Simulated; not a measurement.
# W2N3: the cost of one run

Program: an electronic-structure code. Level of theory: DFT PBE, scalar-relativistic, plane waves, PAW. These are calculated values, not measurements.

### Step 1. The structure to begin with

Symmetry: Cm, No. 8, monoclinic system. The conventional cell has a = 5.003 Å, b = 8.612 Å, c = 5.353 Å, α = 90.00°, β = 108.35°, γ = 90.00°. W (site symmetry 1) has 6 N at 2.09 to 2.13 Å as nearest neighbours. W (site symmetry m) has 6 N at 2.07 to 2.09 Å as nearest neighbours. W (site symmetry m) has 6 N at 1.98 to 2.11 Å as nearest neighbours. N (site symmetry m) has 4 W at 1.98 to 2.11 Å as nearest neighbours. N (site symmetry 1) has 4 W at 2.01 to 2.13 Å as nearest neighbours. N (site symmetry 1) is surrounded by 4 W at 2.09 to 2.11 Å. N (site symmetry m) has 4 W at 2.09 to 2.11 Å as nearest neighbours.

As a file:

```
CELL_PARAMETERS angstrom
7.50504 -4.30584 0.00000
0.00000 8.61168 0.00000
-3.36938 0.00000 10.16096
ATOMIC_POSITIONS crystal
W 0.22523 0.44408 0.00454
W 0.22523 0.44408 0.50454
W 0.55856 0.11075 0.00454
W 0.55856 0.11075 0.50454
W 0.89189 0.77741 0.00454
W 0.89189 0.77741 0.50454
W 0.21501 0.10751 0.49214
W 0.21501 0.10751 0.99214
W 0.54834 0.77417 0.49214
W 0.54834 0.77417 0.99214
W 0.88168 0.44084 0.49214
W 0.88168 0.44084 0.99214
W 0.22523 0.78115 0.00454
W 0.22523 0.78115 0.50454
W 0.55856 0.44781 0.00454
W 0.55856 0.44781 0.50454
W 0.89189 0.11448 0.00454
W 0.89189 0.11448 0.50454
W 0.00544 0.50272 0.26070
W 0.00544 0.50272 0.76070
W 0.33877 0.16939 0.26070
W 0.33877 0.16939 0.76070
W 0.67211 0.83605 0.26070
W 0.67211 0.83605 0.76070
N 0.27079 0.63540 0.37493
N 0.27079 0.63540 0.87493
N 0.60412 0.30206 0.37493
N 0.60412 0.30206 0.87493
N 0.93746 0.96873 0.37493
N 0.93746 0.96873 0.87493
N 0.28101 0.30701 0.37357
N 0.28101 0.30701 0.87357
N 0.61434 0.97367 0.37357
N 0.61434 0.97367 0.87357
N 0.94768 0.64034 0.37357
N 0.94768 0.64034 0.87357
N 0.28101 0.97400 0.37357
N 0.28101 0.97400 0.87357
N 0.61434 0.64067 0.37357
N 0.61434 0.64067 0.87357
N 0.94768 0.30734 0.37357
N 0.94768 0.30734 0.87357
N 0.05181 0.68406 0.12528
N 0.05181 0.68406 0.62528
N 0.38514 0.35073 0.12528
N 0.38514 0.35073 0.62528
N 0.71848 0.01739 0.12528
N 0.71848 0.01739 0.62528
N 0.06422 0.03211 0.12646
N 0.06422 0.03211 0.62646
N 0.39755 0.69878 0.12646
N 0.39755 0.69878 0.62646
N 0.73088 0.36544 0.12646
N 0.73088 0.36544 0.62646
N 0.05181 0.36775 0.12528
N 0.05181 0.36775 0.62528
N 0.38514 0.03442 0.12528
N 0.38514 0.03442 0.62528
N 0.71848 0.70108 0.12528
N 0.71848 0.70108 0.62528
```

The runs take a perfect supercell of 60 atoms; the defect goes to fractional position (0.225, 0.444, 0.004).

### Step 2. The perfect supercell

The input, input.yaml:

```yaml
crystal:
  lattice:
    - [7.505041, -4.30584, 0.0]
    - [0.0, 8.611679, 0.0]
    - [-3.369379, 0.0, 10.160965]
  atoms:
    - { symbol: W, position: [0.225229, 0.444081, 0.004536] }
    - { symbol: W, position: [0.225229, 0.444081, 0.504536] }
    - { symbol: W, position: [0.558562, 0.110748, 0.004536] }
    - { symbol: W, position: [0.558562, 0.110748, 0.504536] }
    - { symbol: W, position: [0.891895, 0.777415, 0.004536] }
    - { symbol: W, position: [0.891895, 0.777415, 0.504536] }
    - { symbol: W, position: [0.215009, 0.107505, 0.492143] }
    - { symbol: W, position: [0.215009, 0.107505, 0.992143] }
    - { symbol: W, position: [0.548343, 0.774171, 0.492143] }
    - { symbol: W, position: [0.548343, 0.774171, 0.992143] }
    - { symbol: W, position: [0.881676, 0.440838, 0.492143] }
    - { symbol: W, position: [0.881676, 0.440838, 0.992143] }
    - { symbol: W, position: [0.225229, 0.781148, 0.004536] }
    - { symbol: W, position: [0.225229, 0.781148, 0.504536] }
    - { symbol: W, position: [0.558562, 0.447814, 0.004536] }
    - { symbol: W, position: [0.558562, 0.447814, 0.504536] }
    - { symbol: W, position: [0.891895, 0.114481, 0.004536] }
    - { symbol: W, position: [0.891895, 0.114481, 0.504536] }
    - { symbol: W, position: [0.005441, 0.50272, 0.260696] }
    - { symbol: W, position: [0.005441, 0.50272, 0.760696] }
    - { symbol: W, position: [0.338774, 0.169387, 0.260696] }
    - { symbol: W, position: [0.338774, 0.169387, 0.760696] }
    - { symbol: W, position: [0.672107, 0.836054, 0.260696] }
    - { symbol: W, position: [0.672107, 0.836054, 0.760696] }
    - { symbol: "N", position: [0.270791, 0.635395, 0.374932] }
    - { symbol: "N", position: [0.270791, 0.635395, 0.874932] }
    - { symbol: "N", position: [0.604124, 0.302062, 0.374932] }
    - { symbol: "N", position: [0.604124, 0.302062, 0.874932] }
    - { symbol: "N", position: [0.937457, 0.968729, 0.374932] }
    - { symbol: "N", position: [0.937457, 0.968729, 0.874932] }
    - { symbol: "N", position: [0.28101, 0.307006, 0.373566] }
    - { symbol: "N", position: [0.28101, 0.307006, 0.873566] }
    - { symbol: "N", position: [0.614343, 0.973673, 0.373566] }
    - { symbol: "N", position: [0.614343, 0.973673, 0.873566] }
    - { symbol: "N", position: [0.947677, 0.640339, 0.373566] }
    - { symbol: "N", position: [0.947677, 0.640339, 0.873566] }
    - { symbol: "N", position: [0.28101, 0.974004, 0.373566] }
    - { symbol: "N", position: [0.28101, 0.974004, 0.873566] }
    - { symbol: "N", position: [0.614343, 0.640671, 0.373566] }
    - { symbol: "N", position: [0.614343, 0.640671, 0.873566] }
    - { symbol: "N", position: [0.947677, 0.307337, 0.373566] }
    - { symbol: "N", position: [0.947677, 0.307337, 0.873566] }
    - { symbol: "N", position: [0.051811, 0.684059, 0.125281] }
    - { symbol: "N", position: [0.051811, 0.684059, 0.625281] }
    - { symbol: "N", position: [0.385144, 0.350726, 0.125281] }
    - { symbol: "N", position: [0.385144, 0.350726, 0.625281] }
    - { symbol: "N", position: [0.718478, 0.017393, 0.125281] }
    - { symbol: "N", position: [0.718478, 0.017393, 0.625281] }
    - { symbol: "N", position: [0.064218, 0.032109, 0.126464] }
    - { symbol: "N", position: [0.064218, 0.032109, 0.626464] }
    - { symbol: "N", position: [0.397551, 0.698775, 0.126464] }
    - { symbol: "N", position: [0.397551, 0.698775, 0.626464] }
    - { symbol: "N", position: [0.730884, 0.365442, 0.126464] }
    - { symbol: "N", position: [0.730884, 0.365442, 0.626464] }
    - { symbol: "N", position: [0.051811, 0.367752, 0.125281] }
    - { symbol: "N", position: [0.051811, 0.367752, 0.625281] }
    - { symbol: "N", position: [0.385144, 0.034418, 0.125281] }
    - { symbol: "N", position: [0.385144, 0.034418, 0.625281] }
    - { symbol: "N", position: [0.718478, 0.701085, 0.125281] }
    - { symbol: "N", position: [0.718478, 0.701085, 0.625281] }
basis:
  ecutwfc: 420
  fft_grid_basis: typed
kpoints:
  mp_grid: { grid: [2, 2, 1] }
hamiltonian:
  xc: pbe
  pseudopotentials: { kind: paw }
scf:
  occupations: { method: gaussian, width: 0.05 }
output:
  forces: true
  stress: false
  eigenvalues: true
  bader: false
  write_density: true
  volumetric_format: npy
```

Command:

```bash
$ dft run input.yaml --threads 8 --pin off --max-ram 16384MiB --backend cpu --events-out ev --progress --plain --runs-dir out
```

Q: Estimate wall time and peak memory on 8 threads of Arm Neoverse V2, shared host.

About 7.2 s, with a peak of 2.9 GiB.
